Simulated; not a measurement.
# SiNi3: field gradients as cell or settings change, part 3 of 4

Aim: follow the field gradients at the nuclei of SiNi3 through further changes. The cell is an entry of the Crystallography Open Database (COD). Its positions were relaxed in an earlier run. Planned: z stretched by -2 %, ions relaxed; z stretched by -1 %, ions relaxed; z stretched by +1 %, ions relaxed; z stretched by +2 %, ions relaxed.

DFT, PBE, plane-wave PAW, default files, scalar-relativistic, frozen cores. Earlier steps stand in the parts before.

## Step 4: Z stretched by +1 %, ions relaxed

File input.yaml:

```yaml
crystal:
  lattice:
    - [3.5511, 0.0, 0.0]
    - [0.0, 3.5511, 0.0]
    - [0.0, 0.0, 3.586611]
  atoms:
    - { symbol: Si, position: [0.0, 0.0, 0.0] }
    - { symbol: Ni, position: [0.0, 0.5, 0.5], spin: 1.5 }
    - { symbol: Ni, position: [0.5, 0.0, 0.5], spin: 1.5 }
    - { symbol: Ni, position: [0.5, 0.5, 0.0], spin: 1.5 }
magnetization:
  spin_polarized: true
kpoints:
  mp_grid: { grid: [13, 13, 13] }
scf:
  occupations: { method: fermi_dirac, width: 0.05 }
hamiltonian:
  xc: pbe
  pseudopotentials: { kind: paw, frozen_core: stored }
output:
  forces: true
  stress: true
  populations: true
  efg: { quadrupole_moments_barn: { Ni: 0.162 } }
  write_density: true
  write_potential: true
  elf: true
  volumetric_format: npy
relax:
  f_tol: 0.02
  max_steps: 60
```

Started as:

```console
$ dft run input.yaml --threads 1 --pin off --max-ram 3072MiB --backend cpu --events-out ev --progress --plain --runs-dir out
```

Log:

```text
Warning: output.stress: scf.convergence.dr2_threshold = 1e-7 eV (the SCF's general default) is looser than the 4e-10 eV advised for a printed stress (1e-10 eV for each atom of the cell: 4). What an SCF threshold leaves in a stress goes as its square root, and in the free energy as the threshold itself, and one threshold admits the most on a small cell: of the crystals measured, under no hybrid functional and no lock of the moments, on runs that ended without the residual-converged pass, on stresses that held no estimate of that error, the worst erred by over 100 MPa in a component at 1e-7 eV an atom and by under 5 at 1e-10. Every solve of this run answers to scf.convergence.dr2_threshold, and the tensor of one is reported: a single SCF on the reported geometry and on this run's grids (its basis.xc_grid and basis.ecutrho_ratio typed), with scf.convergence.dr2_threshold at 4e-10 eV or tighter, prints it and tightens no other solve. Else set scf.convergence.dr2_threshold to 4e-10 eV or tighter. The threshold is an SCF's pass mark: one that does not reach it within its budget of iterations ends unconverged, or closes short of it on a stop that the run arms, and scf.convergence.dr2_threshold's page says what that costs each kind of run
Warning: RAYON_NUM_THREADS=1 ignored (pool sized by the plan → 1); use --threads N
Engine: dft, x86_64-unknown-linux-gnu
Pseudopotentials: kind: paw
Pseudopotential: Si, paw, valence charge 4, recommended cutoff 420 eV (normal), Si.paw
Pseudopotential: Ni, paw, valence charge 18, recommended cutoff 420 eV (normal), Ni.paw
Functional definition: PBE
  parameter kappa = 0.804
  parameter beta = 0.06672455060314922
  exchange = pbe_x(kappa = kappa, mu = beta*pi^2/3)
  correlation = pbe_c(beta = beta)
Crystal: 4 atoms, lattice volume = 45.228 Å³
Basis set: ecut = 420 eV, 895 PW (Γ), exchange–correlation on 48×48×48 points (8 copies of the dense FFT grid, shifted against one another)
Bands: 38, of which v1, the nominal top of the filled ones, is band 29 counted from 1 (28 counted from 0)
Symmetry: 16 space group operations
Space group: P4/mmm (ITA 123), of the structure as read, at distance tolerance 3.6e-5 Å
Magnetic group: BNS 123.339 (UNI 999), of the structure as read, at distance tolerance 3.6e-5 Å
k-points: 196 of 2197
Non-local potential: Si, projectors of the file, l = 0: 2, l = 1: 2, l = 2: 2
Non-local potential: Ni, projectors of the file, l = 0: 3, l = 1: 2, l = 2: 3, l = 3: 1
PAW form: soft (Blöchl's): semilocal exchange-correlation on the pseudo side does not see the compensation charge
PAW one-centre angular grid: Si, 110 points (default); XC on 64 Gauss nodes
PAW one-centre angular grid: Ni, 590 points (default); XC on 64 Gauss nodes
Initial density: superposition of atomic densities (chi_scale 0.1, normalization cell)
Starting moments: Σ|m| = 4.5 μB on 3 of 4 sites
Initial wavefunctions: pseudopotential atomic-orbital guess
Functional: x = pbe(κ = 0.804, μ = 0.2195149727645171), c = pbe(β = 0.06672455060314922)
iter 1 solved again at ethr=2.64e-3 eV; its pass at ethr=3.10e-3 eV (dr2=1.53e0 eV) is discarded
SCF iter   1: F=—  HF=-18152.552178 eV  |F-HF|=—  |Δ(HF+E_count)|=         —  Δρ=7.41e-2 (↑7.41e-2 ↓3.38e-2)  dr2=1.54e0  dr2_m=7.89e-1  M=2.759 μB ∫|m|=3.252 μB  β_m=0.30  ethr=2.64e-3  ⟨swp⟩=1.0  Hψ=71789  notcnv=0
Mixer restart at iter 1: flushing history
preconditioner: auto → Kerker (q_TF=auto, 2.844 Å⁻¹)  [metal: Δε(μ)=0.003 eV  Ē_g=8.858 eV  σ=0.050 eV  W_gap=0.02  n_scr=18 (ndim 8)  ℏωp=32.2 eV  f_vac=0.000  D(μ)=3.34/eV (n_scr^D=32)]
spin=Collinear: Kerker preconditioning applied to the charge; magnetization (m = ρ↑ − ρ↓) channel mixes plain (no charge-response kernel on spin).
SCF iter   2: F=—  HF=-18152.585736 eV  |F-HF|=—  |Δ(HF+E_count)|=   3.36e-2  Δρ=6.02e-2 (↑3.81e-2 ↓6.02e-2)  dr2=3.44e-1  dr2_m=9.19e-1  M=2.347 μB ∫|m|=2.876 μB  β_m=0.44  ethr=2.64e-3  ⟨swp⟩=2.0  Hψ=22916  notcnv=0
SCF iter   3: F=—  HF=-18154.414655 eV  |F-HF|=—  |Δ(HF+E_count)|=    1.83e0  Δρ=5.96e-2 (↑3.21e-2 ↓5.96e-2)  dr2=4.69e-1  dr2_m=8.28e-1  M=1.945 μB ∫|m|=2.509 μB  β_m=0.23  ethr=5.92e-4  ⟨swp⟩=2.6  Hψ=25747  notcnv=0  defer=799
SCF iter   4: F=—  HF=-18155.389009 eV  |F-HF|=—  |Δ(HF+E_count)|=   9.74e-1  Δρ=4.43e-2 (↑3.06e-2 ↓4.43e-2)  dr2=2.29e-1  dr2_m=5.59e-1  M=1.720 μB ∫|m|=2.242 μB  β_m=0.46  ethr=5.92e-4  ⟨swp⟩=2.9  Hψ=23304  notcnv=0  defer=800
SCF iter   5: F=—  HF=-18156.767757 eV  |F-HF|=—  |Δ(HF+E_count)|=         —  Δρ=9.39e-2 (↑9.39e-2 ↓5.83e-2)  dr2=4.08e-1  dr2_m=2.38e0  M=0.135 μB ∫|m|=0.314 μB  β_m=1.00  ethr=3.96e-4  ⟨swp⟩=3.2  Hψ=27704  notcnv=0  defer=790
Mixer restart at iter 5: flushing history
SCF iter   6: F=—  HF=-18157.138371 eV  |F-HF|=—  |Δ(HF+E_count)|=   3.71e-1  Δρ=5.70e-2 (↑4.30e-2 ↓5.70e-2)  dr2=2.72e0  dr2_m=2.09e-2  M=0.061 μB ∫|m|=0.137 μB  β_m=0.86  ethr=8.62e-5  ⟨swp⟩=3.3  Hψ=35392  notcnv=0  defer=806
SCF iter   7: F=—  HF=-18158.907308 eV  |F-HF|=—  |Δ(HF+E_count)|=    1.77e0  Δρ=8.35e-2 (↑8.35e-2 ↓7.81e-2)  dr2=6.05e0  dr2_m=3.23e-3  M=0.050 μB ∫|m|=0.088 μB  β_m=0.59  ethr=8.62e-5  ⟨swp⟩=4.1  Hψ=48152  notcnv=0  defer=808  recentre
SCF iter   8: F=—  HF=-18156.753327 eV  |F-HF|=—  |Δ(HF+E_count)|=    2.15e0  Δρ=1.18e-2 (↑4.90e-3 ↓1.18e-2)  dr2=1.12e-1  dr2_m=5.61e-3  M=0.041 μB ∫|m|=0.083 μB  β_m=0.80  ethr=8.62e-5  ⟨swp⟩=4.6  Hψ=47040  notcnv=0  defer=758
SCF iter   9: F=—  HF=-18156.746456 eV  |F-HF|=—  |Δ(HF+E_count)|=   6.87e-3  Δρ=6.40e-3 (↑6.40e-3 ↓6.16e-3)  dr2=4.35e-2  dr2_m=1.04e-4  M=0.008 μB ∫|m|=0.014 μB  β_m=0.59  ethr=8.62e-5  ⟨swp⟩=3.0  Hψ=29190  notcnv=0  defer=786
SCF iter  10: F=—  HF=-18156.741007 eV  |F-HF|=—  |Δ(HF+E_count)|=   5.45e-3  Δρ=2.95e-3 (↑2.95e-3 ↓2.12e-3)  dr2=5.69e-3  dr2_m=9.27e-5  M=0.007 μB ∫|m|=0.013 μB  β_m=0.79  ethr=7.50e-5  ⟨swp⟩=2.1  Hψ=22783  notcnv=0  defer=786
SCF iter  11: F=—  HF=-18156.745003 eV  |F-HF|=—  |Δ(HF+E_count)|=   4.00e-3  Δρ=1.49e-3 (↑1.49e-3 ↓6.56e-4)  dr2=9.50e-4  dr2_m=1.59e-4  M=0.007 μB ∫|m|=0.014 μB  β_m=0.87  ethr=9.81e-6  ⟨swp⟩=2.0  Hψ=22752  notcnv=0  defer=786
SCF iter  12: F=—  HF=-18156.744752 eV  |F-HF|=—  |Δ(HF+E_count)|=   2.51e-4  Δρ=2.26e-4 (↑2.26e-4 ↓1.01e-4)  dr2=3.26e-5  dr2_m=5.20e-6  M=0.002 μB ∫|m|=0.003 μB  β_m=0.93  ethr=1.64e-6  ⟨swp⟩=2.0  Hψ=21451  notcnv=0  defer=786
SCF iter  13: F=—  HF=-18156.744738 eV  |F-HF|=—  |Δ(HF+E_count)|=   1.43e-5  Δρ=9.64e-5 (↑9.64e-5 ↓6.15e-5)  dr2=9.36e-6  dr2_m=2.59e-7  M=0.000 μB ∫|m|=0.001 μB  β_m=0.97  ethr=5.62e-8  ⟨swp⟩=2.2  Hψ=21762  notcnv=0  defer=786
SCF iter  14: F=—  HF=-18156.744736 eV  |F-HF|=—  |Δ(HF+E_count)|=   1.35e-6  Δρ=2.18e-5 (↑1.97e-5 ↓2.18e-5)  dr2=5.61e-7  dr2_m=8.91e-10  M=0.000 μB ∫|m|=0.000 μB  β_m=0.96  ethr=1.61e-8  ⟨swp⟩=2.1  Hψ=19366  notcnv=0  defer=786
SCF iter  15: F=—  HF=-18156.744737 eV  |F-HF|=—  |Δ(HF+E_count)|=   1.28e-7  Δρ=1.38e-5 (↑1.34e-5 ↓1.38e-5)  dr2=2.50e-7  dr2_m=2.36e-10  M=0.000 μB ∫|m|=0.000 μB  β_m=0.98  ethr=9.68e-10  ⟨swp⟩=2.0  Hψ=19825  notcnv=0  defer=786
SCF iter  16: F=—  HF=-18156.744737 eV  |F-HF|=—  |Δ(HF+E_count)|=   7.55e-9  Δρ=6.34e-6 (↑6.18e-6 ↓6.34e-6)  dr2=5.73e-8  dr2_m=4.91e-11  M=0.000 μB ∫|m|=0.000 μB  β_m=0.85  ethr=4.31e-10  ⟨swp⟩=1.2  Hψ=14992  notcnv=0  defer=786
SCF iter  17: F=-18156.744737 eV  HF=-18156.744737 eV  |F-HF|=2.58e-8  |Δ(HF+E_count)|=   5.48e-9  Δρ=4.61e-6 (↑4.61e-6 ↓4.60e-6)  dr2=2.92e-8  dr2_m=1.12e-11  M=0.000 μB ∫|m|=0.000 μB  ethr=9.88e-11  ⟨swp⟩=5.8  Hψ=78907  notcnv=0
WARN: the starting moments were not kept: the SCF closed with an absolute magnetisation of 9.9e-6 μB, where they sum to 4.5 μB in size (3 sites). That is at most 0.1 of that sum. Measured as dr2_m measures the in/out step, that magnetisation stands 6.8e-11 eV from none, at or under the dr2_threshold of 1.0e-7 eV: it is no larger than a step whose dr2_m would equal this threshold. The system may hold no moment; this SCF shows only that its start led to no more than that. To try another start: raise the starting moments (crystal.atoms[].spin, magnetization.per_species, magnetization.initial_magnetization, or on a non-collinear deck that types none of these the spinor_matrix: blocks that start its atoms; where the total moment is fixed, keep their sum and leave initial_magnetization as it is; typed ones take the place of any that the run laid by itself, positive ones on a crystal's lanthanoids without a Hubbard term where scf.initial_density.shell_occupations: [] is typed) or, if the notice of its spin-set hold's release reads "site moments contracting" or "site moments show no strong build", lengthen the hold (scf.mixing.spin_hold: { on: { confirm: 4 } }). Each may lead to a state that holds a moment. A second SCF, from the converged charge density, with the starting moments and any scf.initial_density.shell_occupations laid on it anew, would have followed, and was not run: the deck does not ask for one (magnetization.retry_lost_moments is false, the default). To let it run, set magnetization.retry_lost_moments: true and run the deck again, where that key's refused combinations let it; where memory then withholds it, that run's warning says so.
SCF 1 converged in 17 iterations: F = -18156.744737 eV  dr2 = 2.92e-8
relax step   1: F+E_penalty+E_count = -18156.74473660 eV  Δ(F+E_penalty+E_count) = +0.000e0 eV  max|allowed force component| = 5.118e-29 eV/Å  Δτ_max = 0.0000 Å  (17 SCF iters, accepted)
NSCF: frozen V_eff on 196 k-points
the band table was solved once a step of the walk had ended and its energy, with any forces and stress, was formed, with the checks that follow a solve (68587 applications of the Hamiltonian). They found nothing against the state; the energy, forces and stress were not computed again (output.eigenvalues in the input reference)
SCF converged after 17 iterations
Magnetization: 0.0000 μB (29.0000 up, 29.0000 down)
Absolute magnetization: 0.0000 μB (∫|ρ↑−ρ↓|, with the PAW one-centre terms)
Spin contamination: 0.0000 ħ² per cell (⟨S²⟩ above its minimum at these occupations)
Per-site moments (μB) at R_I (Å): [(-4.094591237874078e-7, 1.035790342402014), (2.476291664320896e-6, 1.035790342402014), (2.4762916636276123e-6, 1.035790342402014), (2.5611751218408e-6, 1.035790342402014)]
Free energy (F): -18156.744737 eV
Harris-Foulkes:  -18156.744737 eV  (|F-HF|=2.58e-8)
Internal energy: -18156.726988 eV  (E = F + TS)
E sigma→0 (E₀):  -18156.735862 eV
Entropy (-TS):   -0.017748 eV (-4.437 meV/atom)
Fermi energy:    16.496829 eV
--- Per-component energies (eV) ---
  E_band       = -896.466800
  E_kinetic    = 891.724835
  E_local      = -11848.062148  (includes V_loc(G=0)·N_el)
  E_nonlocal   = 1933.332561
  E_hartree    = 5044.342068
  E_xc         = -311.139873
  E_vxc        = -377.007038  (∫ρ·V_xc dr)
  E_paw        = -5405.332237  (= ΣΔE_a)
  E_vpaw       = -1585.137846  (= ΣTr[D̂ρ^β])
  E_aug_tail   = 0.001418  (compensation charges beyond the density's cutoff)
  E_ewald      = -8461.593612
  E_smearing   = -0.017748  (= −TS)
  E_closure    = 0.000000  (closes the sum)
  Σ components = -18156.744737   (vs F -18156.744737, Δ=0.00e0)
--- Forces (eV/Å), atoms counted from 1 ---
  atom   1  Si     0.00000000     0.00000000     0.00000000
  atom   2  Ni     0.00000000     0.00000000     0.00000000
  atom   3  Ni    -0.00000000     0.00000000     0.00000000
  atom   4  Ni     0.00000000     0.00000000     0.00000000
  max |Σ_I F_I| component: 1.54e-28 eV/Å
--- Stress (GPa, compression-positive) ---
       -8.661240       0.000000       0.000000
        0.000000      -8.661240       0.000000
        0.000000       0.000000     -10.064533
  P = ⅓ Tr σ = -9.1290 GPa (-91.290 kbar)
--- PAW observables at the nuclei: V_zz in 10²¹ V/m², potentials from the cell's mean, atoms counted from 1 ---
  atom   1  Si V_zz =    +0.038086   η = 0.0000   by run symmetry: allowed
            electrostatic potential = -1366.678391 V   contact ρ = 12810.564351 e/Å³   contact ρ_s (e/Å³): all electrons -0.000001, valence -0.000001
  atom   2  Ni V_zz =    -4.229833   η = 0.0233   by run symmetry: allowed   C_q = -16.5689 MHz
            electrostatic potential = -3574.919487 V   contact ρ = 130402.892030 e/Å³   contact ρ_s (e/Å³): all electrons -0.000006, valence +0.000002
  atom   3  Ni V_zz =    -4.229833   η = 0.0233   by run symmetry: allowed   C_q = -16.5689 MHz
            electrostatic potential = -3574.919487 V   contact ρ = 130402.892030 e/Å³   contact ρ_s (e/Å³): all electrons -0.000006, valence +0.000002
  atom   4  Ni V_zz =    -4.203787   η = 0.0000   by run symmetry: allowed   C_q = -16.4668 MHz
            electrostatic potential = -3574.900889 V   contact ρ = 130403.007246 e/Å³   contact ρ_s (e/Å³): all electrons -0.000005, valence +0.000003
--- Band table (eV; the first three rows and the last of 392) ---
  k-point 0 ↑: bands = ["-86.6018", "-86.5745", "-86.5648", "-47.0646", "-47.0646", "-47.0580", "-47.0183", "-47.0183", "-47.0104", "-46.8769", "-46.8650", "-46.8650", "4.8727", "11.8540", "12.6723", "12.6851", "13.1673", "13.1673", "13.1759", "15.0101", "15.0559", "15.0559", "15.4844", "15.6658", "15.6658", "15.8774", "15.9283", "16.2123", "16.5026", "16.5026", "16.5433", "20.8335", "22.5013", "22.6182", "26.5728", "26.6581", "26.6581", "30.0159"]
  k-point 1 ↑: bands = ["-86.6014", "-86.5749", "-86.5648", "-47.0637", "-47.0637", "-47.0567", "-47.0187", "-47.0187", "-47.0104", "-46.8783", "-46.8655", "-46.8655", "4.9383", "11.8610", "12.5677", "12.7310", "13.1614", "13.1614", "13.1943", "14.9092", "14.9092", "14.9901", "15.2802", "15.7434", "15.7434", "15.8864", "15.9290", "16.1856", "16.5434", "16.6327", "16.6327", "21.0284", "22.6076", "22.6858", "26.4071", "26.4257", "26.4257", "29.1923"]
  k-point 2 ↑: bands = ["-86.6003", "-86.5760", "-86.5648", "-47.0610", "-47.0610", "-47.0531", "-47.0200", "-47.0200", "-47.0106", "-46.8823", "-46.8669", "-46.8669", "5.1328", "11.7586", "12.3515", "12.8647", "13.1409", "13.1409", "13.2476", "14.6786", "14.6786", "14.9323", "14.9397", "15.7596", "15.7596", "15.8322", "15.9275", "16.1088", "16.5435", "17.0377", "17.0377", "21.3096", "22.5763", "23.3251", "25.6940", "25.6940", "26.0626", "28.9521"]
  k-point 195 ↓: bands = ["-86.5914", "-86.5749", "-86.5746", "-47.0854", "-47.0853", "-47.0784", "-47.0049", "-46.9755", "-46.9753", "-46.9640", "-46.8477", "-46.8344", "8.5386", "12.1177", "12.3613", "12.3634", "12.9527", "12.9777", "13.1078", "14.4069", "14.4201", "14.4567", "15.1137", "15.1521", "15.1647", "15.3187", "15.3700", "16.0263", "16.2896", "16.3087", "16.3140", "17.5851", "20.2732", "20.3120", "20.5545", "31.5815", "31.7626", "32.5181"]
--- Relaxed structure (1 steps of the walk, 1 accepted, 0 SCFs on fresh bases) ---
  F+E_penalty+E_count = -18156.74473660 eV   max|allowed force component| = 5.118e-29 eV/Å
  atoms:
    - { symbol: Si, position: [0.0, 0.0, 0.0] }
    - { symbol: Ni, position: [0.0, 0.5, 0.49999999999999994] }
    - { symbol: Ni, position: [0.5, 0.0, 0.49999999999999994] }
    - { symbol: Ni, position: [0.5, 0.5, 0.0] }
--- Löwdin populations: 4 sites ---
  site symbol       q [e]    m [muB]
     0     Si      4.4229    -0.0000
     1     Ni     17.6309     0.0000
     2     Ni     17.6309     0.0000
     3     Ni     17.6292     0.0000
  spilling = 0.011831 (of n_electrons = 58.000000)
```

Run time: 3.1 min. Hardware: 1 thread of Intel Xeon at 2.50GHz (Skylake/Cascade Lake), shared host; peak memory 0.87 GiB.

No atom moved: the forces were under the tolerance from the start.

State: no gap over 0.1 eV on the mesh, largest force 0.000 eV/Å, pressure -9.1 GPa.

Against step 2 (V_zz in 10²¹ V/m²):

```csv
site,atoms,"V_zz, step 2","V_zz, step 4","η, step 2","η, step 4"
Si,1,-0.071,0.038,0.00,0.00
Ni2,"2, 3",-4.36,-4.23,0.06,0.02
Ni4,4,-4.46,-4.20,0.00,0.00
```

The sizes of the gradients above 0.15 moved by 6 % at Ni4 (-4.46 to -4.20). With rigid cores the core electrons don't respond to the crystal's field.

[end of part 3 of 4]
